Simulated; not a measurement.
# WGe (quintet): wB97M-V, B2PLYP, RPA-PBE over vertical spin and charge gaps, def2-SVP

Aim: run WGe (quintet) with these functionals over vertical spin and charge gaps, and hold them against the top wave-function level at the same points.

The runs use an electronic-structure code, Gaussian basis; def2-SVP, all electrons in the functionals, frozen cores in the correlation of double hybrids and RPA.

To be run: wB97M-V, B2PLYP, RPA-PBE, at charge 0, quintet; charge 0, triplet; charge 0, septet; charge 1, quartet; charge 1, sextet.

15 further runs of the same task are left out: 3 for a known fault of the program, 4 that didn't finish, 8 set aside as unsound or not needed. Runs told in other sessions of the task aren't counted.

## (1) The geometry

The geometry is a PBE0/def2-TZVP stationary point (not a proven minimum). No spin-orbit coupling is included. Elements past krypton take def2 core potentials. The filled d shell of Ge may be among the frozen orbitals whatever the setting's name suggests.

2 atoms, charge 0, spin multiplicity 5.

Atoms are counted from 1 here; the program's logs count them from 0.

Bond lengths: W1–Ge2 2.413 Å.

No dispersion term is added; wB97M-V holds VV10 nonlocal correlation.

The geometry shown and the zero of energy belong to the point charge 0, quintet. The yardstick, UCCSD(T), and other wave-function levels (R restricted, U unrestricted, valence and pair active spaces) come from earlier runs.

## (2) wB97M-V, charge 0, quintet

File in.yaml:

```yaml
crystal:
  periodic: [false, false, false]
  atoms:
    - {symbol: W, position_ang: [0.000000, 0.000000, 0.000000]}
    - {symbol: Ge, position_ang: [0.000000, 0.000000, 2.413000]}
basis:
  gaussian: {orbitals: def2-SVP}
magnetization: {spin_polarized: true, initial_magnetization: 4}
hamiltonian: {xc: {name: wB97M-V}}
output: {orbitals: {seedname: orbitals}}
```

Command:

```console
dft run in.yaml --threads 1 --pin off --events-out ev --progress --plain --max-ram 2393MiB
```

Standard output (excerpt; [...] marks lines left out):

```text
Functional definition: wB97M-V
  name "wB97M-V"
  cite "Mardirossian & Head-Gordon, J. Chem. Phys. 144, 214110 (2016) doi:10.1063/1.4952647"
  cite "Becke, J. Chem. Phys. 107, 8554 (1997) doi:10.1063/1.475007"
  cite "Vydrov & Van Voorhis, J. Chem. Phys. 133, 244103 (2010) doi:10.1063/1.3521275"
  # Of w^i u^j: cxij and so on, Table III.
[...]
  gx(w, u) = 1 - cx + cx01*u + cx10*w
  gss(w, u) = css00 + css04*u^4 + css10*w + css20*w^2 + css43*w^4*u^3
  gos(w, u) = cos00 + cos10*w + (cos20 + cos21*u)*w^2 + (cos60 + cos61*u)*w^6
[...]
      + integral(e_c_pw_mod_opposite_spin*gos(b97_w_opposite, b97_u_opposite)) + vv10(b, c)
630 factors; integrals over basis functions are off by at most 4.4e-4 eV
156 factors; integrals over basis functions are off by at most 6.5e-4 eV
[...]
mean field -58326.70382680 eV, -2143.4668303752 hartree, gradient 4.4e-5 eV, S^2 6.493443; 3 other end points of the search recorded, 0 dependent functions left out
reference -58326.70386090 eV, -2143.4668316283 hartree; 25, 21 occupied and 39, 43 virtual orbitals, 630 factors
Total energy: -58326.70386090 eV, -2143.4668316283 hartree
```

Wall time 21 s (1 thread of Intel Xeon Platinum 8259CL at 2.50GHz, shared host); peak memory 0.35 GiB.

From the report: ⟨S²⟩ of the determinant 6.493 (pure quintet: 6.00).

## (3) wB97M-V, charge 0, triplet

in.yaml: that of step 2 with these lines changed.

```diff
@@ -7,3 +7,3 @@
   gaussian: {orbitals: def2-SVP}
-magnetization: {spin_polarized: true, initial_magnetization: 4}
+magnetization: {spin_polarized: true, initial_magnetization: 2}
 hamiltonian: {xc: {name: wB97M-V}}
```

Same command.

Standard output (excerpt; [...] marks lines left out):

```text
Functional definition: wB97M-V
  name "wB97M-V"
  cite "Mardirossian & Head-Gordon, J. Chem. Phys. 144, 214110 (2016) doi:10.1063/1.4952647"
  cite "Becke, J. Chem. Phys. 107, 8554 (1997) doi:10.1063/1.475007"
  cite "Vydrov & Van Voorhis, J. Chem. Phys. 133, 244103 (2010) doi:10.1063/1.3521275"
  # Of w^i u^j: cxij and so on, Table III.
[...]
  gx(w, u) = 1 - cx + cx01*u + cx10*w
  gss(w, u) = css00 + css04*u^4 + css10*w + css20*w^2 + css43*w^4*u^3
  gos(w, u) = cos00 + cos10*w + (cos20 + cos21*u)*w^2 + (cos60 + cos61*u)*w^6
[...]
      + integral(e_c_pw_mod_opposite_spin*gos(b97_w_opposite, b97_u_opposite)) + vv10(b, c)
630 factors; integrals over basis functions are off by at most 4.4e-4 eV
156 factors; integrals over basis functions are off by at most 6.5e-4 eV
[...]
mean field -58326.15285458 eV, -2143.4465825194 hartree, gradient 2.4e-6 eV, S^2 2.784689; 9 other end points of the search recorded, 0 dependent functions left out
reference -58326.15288776 eV, -2143.4465837389 hartree; 24, 22 occupied and 40, 42 virtual orbitals, 630 factors
Total energy: -58326.15288776 eV, -2143.4465837389 hartree
```

It took 2.4 min on 1 thread of Intel Xeon Platinum 8259CL at 2.50GHz, shared host; peak memory 0.37 GiB.

From the report: ⟨S²⟩ of the determinant 2.785 (pure triplet: 2.00). The determinant of wB97M-V (⟨S²⟩ 2.78) is far from a pure spin state, so its energy mixes those of several spin states; that is harmless only where they are near-degenerate.

From charge 0, quintet: +53.2 kJ/mol.

## (4) wB97M-V, charge 0, septet

File in.yaml:

```yaml
crystal:
  periodic: [false, false, false]
  atoms:
    - {symbol: W, position_ang: [0.000000, 0.000000, 0.000000]}
    - {symbol: Ge, position_ang: [0.000000, 0.000000, 2.413000]}
basis:
  gaussian: {orbitals: def2-SVP}
magnetization: {spin_polarized: true, initial_magnetization: 6}
hamiltonian: {xc: {name: wB97M-V}}
output: {forces: true, orbitals: {seedname: orbitals}}
```

The command is unchanged.

Standard output (excerpt; [...] marks lines left out):

```text
Functional definition: wB97M-V
  name "wB97M-V"
  cite "Mardirossian & Head-Gordon, J. Chem. Phys. 144, 214110 (2016) doi:10.1063/1.4952647"
  cite "Becke, J. Chem. Phys. 107, 8554 (1997) doi:10.1063/1.475007"
  cite "Vydrov & Van Voorhis, J. Chem. Phys. 133, 244103 (2010) doi:10.1063/1.3521275"
  # Of w^i u^j: cxij and so on, Table III.
[...]
  gx(w, u) = 1 - cx + cx01*u + cx10*w
  gss(w, u) = css00 + css04*u^4 + css10*w + css20*w^2 + css43*w^4*u^3
  gos(w, u) = cos00 + cos10*w + (cos20 + cos21*u)*w^2 + (cos60 + cos61*u)*w^6
[...]
      + integral(e_c_pw_mod_opposite_spin*gos(b97_w_opposite, b97_u_opposite)) + vv10(b, c)
630 factors; integrals over basis functions are off by at most 4.4e-4 eV
156 factors; integrals over basis functions are off by at most 6.5e-4 eV
[...]
mean field -58325.95685843 eV, -2143.4393797939 hartree, gradient 3.2e-5 eV, S^2 12.011236; 4 other end points of the search recorded, 0 dependent functions left out
[...]
reference -58325.95689098 eV, -2143.4393809900 hartree; 26, 20 occupied and 38, 44 virtual orbitals, 630 factors
Total energy: -58325.95689098 eV, -2143.4393809900 hartree
Atom 0 at     0.000000     0.000000     0.000000 Å, force     0.000000     0.000000    -2.148680 eV/Å
Atom 1 at     0.000000     0.000000     2.413000 Å, force    -0.000000    -0.000000     2.148680 eV/Å
Dipole moment:    -0.000000    -0.000000    -0.424606 e Å
```

Run time: 28 s. Hardware: 1 thread of Intel Xeon Platinum 8259CL at 2.50GHz, shared host; peak memory 0.33 GiB.

From the report: ⟨S²⟩ of the determinant 12.011 (pure septet: 12.00).

From charge 0, quintet: +72.1 kJ/mol.

## (5) wB97M-V, charge 1, quartet

File in.yaml:

```yaml
crystal:
  periodic: [false, false, false]
  atoms:
    - {symbol: W, position_ang: [0.000000, 0.000000, 0.000000]}
    - {symbol: Ge, position_ang: [0.000000, 0.000000, 2.413000]}
basis:
  gaussian: {orbitals: def2-SVP}
total_charge: 1
magnetization: {spin_polarized: true, initial_magnetization: 3}
hamiltonian: {xc: {name: wB97M-V}}
output: {orbitals: {seedname: orbitals}}
```

The command is unchanged.

Standard output (excerpt; [...] marks lines left out):

```text
Functional definition: wB97M-V
  name "wB97M-V"
  cite "Mardirossian & Head-Gordon, J. Chem. Phys. 144, 214110 (2016) doi:10.1063/1.4952647"
  cite "Becke, J. Chem. Phys. 107, 8554 (1997) doi:10.1063/1.475007"
  cite "Vydrov & Van Voorhis, J. Chem. Phys. 133, 244103 (2010) doi:10.1063/1.3521275"
  # Of w^i u^j: cxij and so on, Table III.
[...]
  gx(w, u) = 1 - cx + cx01*u + cx10*w
  gss(w, u) = css00 + css04*u^4 + css10*w + css20*w^2 + css43*w^4*u^3
  gos(w, u) = cos00 + cos10*w + (cos20 + cos21*u)*w^2 + (cos60 + cos61*u)*w^6
[...]
      + integral(e_c_pw_mod_opposite_spin*gos(b97_w_opposite, b97_u_opposite)) + vv10(b, c)
630 factors; integrals over basis functions are off by at most 4.4e-4 eV
156 factors; integrals over basis functions are off by at most 6.5e-4 eV
[...]
mean field -58319.12747616 eV, -2143.1884046244 hartree, gradient 7.3e-6 eV, S^2 3.943470; 9 other end points of the search recorded, 0 dependent functions left out
reference -58319.12751590 eV, -2143.1884060851 hartree; 24, 21 occupied and 40, 43 virtual orbitals, 630 factors
Total energy: -58319.12751590 eV, -2143.1884060851 hartree
```

It took 77 s on 1 thread of Intel Xeon Platinum 8259CL at 2.50GHz, shared host; peak memory 0.36 GiB.

From the report: ⟨S²⟩ of the determinant 3.943 (pure quartet: 3.75).

From charge 0, quintet: +731.0 kJ/mol.

## (6) wB97M-V, charge 1, sextet

in.yaml: that of step 5 with these lines changed.

```diff
@@ -8,3 +8,3 @@
 total_charge: 1
-magnetization: {spin_polarized: true, initial_magnetization: 3}
+magnetization: {spin_polarized: true, initial_magnetization: 5}
 hamiltonian: {xc: {name: wB97M-V}}
```

Same command.

Standard output (excerpt; [...] marks lines left out):

```text
Functional definition: wB97M-V
  name "wB97M-V"
  cite "Mardirossian & Head-Gordon, J. Chem. Phys. 144, 214110 (2016) doi:10.1063/1.4952647"
  cite "Becke, J. Chem. Phys. 107, 8554 (1997) doi:10.1063/1.475007"
  cite "Vydrov & Van Voorhis, J. Chem. Phys. 133, 244103 (2010) doi:10.1063/1.3521275"
  # Of w^i u^j: cxij and so on, Table III.
[...]
  gx(w, u) = 1 - cx + cx01*u + cx10*w
  gss(w, u) = css00 + css04*u^4 + css10*w + css20*w^2 + css43*w^4*u^3
  gos(w, u) = cos00 + cos10*w + (cos20 + cos21*u)*w^2 + (cos60 + cos61*u)*w^6
[...]
      + integral(e_c_pw_mod_opposite_spin*gos(b97_w_opposite, b97_u_opposite)) + vv10(b, c)
630 factors; integrals over basis functions are off by at most 4.4e-4 eV
156 factors; integrals over basis functions are off by at most 6.5e-4 eV
[...]
mean field -58319.80582114 eV, -2143.2133333427 hartree, gradient 2.1e-5 eV, S^2 8.761947; 3 other end points of the search recorded, 0 dependent functions left out
reference -58319.80586116 eV, -2143.2133348132 hartree; 25, 20 occupied and 39, 44 virtual orbitals, 630 factors
Total energy: -58319.80586116 eV, -2143.2133348132 hartree
```

Wall time 34 s (1 thread of Intel Xeon Platinum 8259CL at 2.50GHz, shared host); peak memory 0.33 GiB.

From the report: ⟨S²⟩ of the determinant 8.762 (pure sextet: 8.75).

From charge 0, quintet: +665.6 kJ/mol.

## (7) B2PLYP, charge 0, quintet

File in.yaml:

```yaml
crystal:
  periodic: [false, false, false]
  atoms:
    - {symbol: W, position_ang: [0.000000, 0.000000, 0.000000]}
    - {symbol: Ge, position_ang: [0.000000, 0.000000, 2.413000]}
basis:
  gaussian: {orbitals: def2-SVP}
magnetization: {spin_polarized: true, initial_magnetization: 4}
hamiltonian: {xc: {name: B2PLYP}}
correlation: {electrons: outside_noble_gas}
```

The command is unchanged.

Standard output (excerpt; [...] marks lines left out):

```text
Functional definition: B2PLYP
  name "B2PLYP"
  cite "Grimme, J. Chem. Phys. 124, 034108 (2006) doi:10.1063/1.2148954"
  cite "Becke, Phys. Rev. A 38, 3098 (1988) doi:10.1103/PhysRevA.38.3098"
  cite "Lee, Yang & Parr, Phys. Rev. B 37, 785 (1988) doi:10.1103/PhysRevB.37.785"
[...]
630 factors; integrals over basis functions are off by at most 4.4e-4 eV
[...]
mean field -58313.82875729 eV, -2142.9936802977 hartree, gradient 5.1e-6 eV, S^2 6.626304; 10 other end points of the search recorded, 0 dependent functions left out
18 core orbitals not correlated: weight in the atoms' cores, before any rotation towards them, 0.999 or more for the frozen orbitals, at most 0.000 for the correlated occupied ones
reference -58313.82887029 eV, -2142.9936844502 hartree; 7, 3 occupied and 39, 43 virtual orbitals, 630 factors
second order -6.00715438 eV of doubles, -0.00000000 eV of singles
Total energy: -58315.45080197 eV, -2143.0532893402 hartree
```

Run time: 23 s. Hardware: 1 thread of Intel Xeon Platinum 8259CL at 2.50GHz, shared host.

From the report: ⟨S²⟩ of the determinant 6.626 (pure quintet: 6.00). The determinant of B2PLYP (⟨S²⟩ 6.63) is far from a pure spin state, so its energy mixes those of several spin states; that is harmless only where they are near-degenerate.

## (8) B2PLYP, charge 0, triplet

in.yaml: that of step 7 with these lines changed.

```diff
@@ -7,3 +7,3 @@
   gaussian: {orbitals: def2-SVP}
-magnetization: {spin_polarized: true, initial_magnetization: 4}
+magnetization: {spin_polarized: true, initial_magnetization: 2}
 hamiltonian: {xc: {name: B2PLYP}}
```

Launched as before.

Standard output (excerpt; [...] marks lines left out):

```text
Functional definition: B2PLYP
  name "B2PLYP"
  cite "Grimme, J. Chem. Phys. 124, 034108 (2006) doi:10.1063/1.2148954"
  cite "Becke, Phys. Rev. A 38, 3098 (1988) doi:10.1103/PhysRevA.38.3098"
  cite "Lee, Yang & Parr, Phys. Rev. B 37, 785 (1988) doi:10.1103/PhysRevB.37.785"
[...]
630 factors; integrals over basis functions are off by at most 4.4e-4 eV
[...]
mean field -58313.27278583 eV, -2142.9732487234 hartree, gradient 2.8e-6 eV, S^2 3.361585; 14 other end points of the search recorded, 0 dependent functions left out
18 core orbitals not correlated: weight in the atoms' cores, before any rotation towards them, 1.000 or more for the frozen orbitals, at most 0.000 for the correlated occupied ones
reference -58313.27289862 eV, -2142.9732528682 hartree; 6, 4 occupied and 40, 42 virtual orbitals, 630 factors
second order -6.46186864 eV of doubles, -0.00000000 eV of singles
Total energy: -58315.01760315 eV, -2143.0373695772 hartree
```

It took 54 s on 1 thread of Intel Xeon Platinum 8259CL at 2.50GHz, shared host.

From the report: ⟨S²⟩ of the determinant 3.362 (pure triplet: 2.00). The determinant of B2PLYP (⟨S²⟩ 3.36) is far from a pure spin state, so its energy mixes those of several spin states; that is harmless only where they are near-degenerate.

From charge 0, quintet: +41.8 kJ/mol.

[end of part 1 of 2]
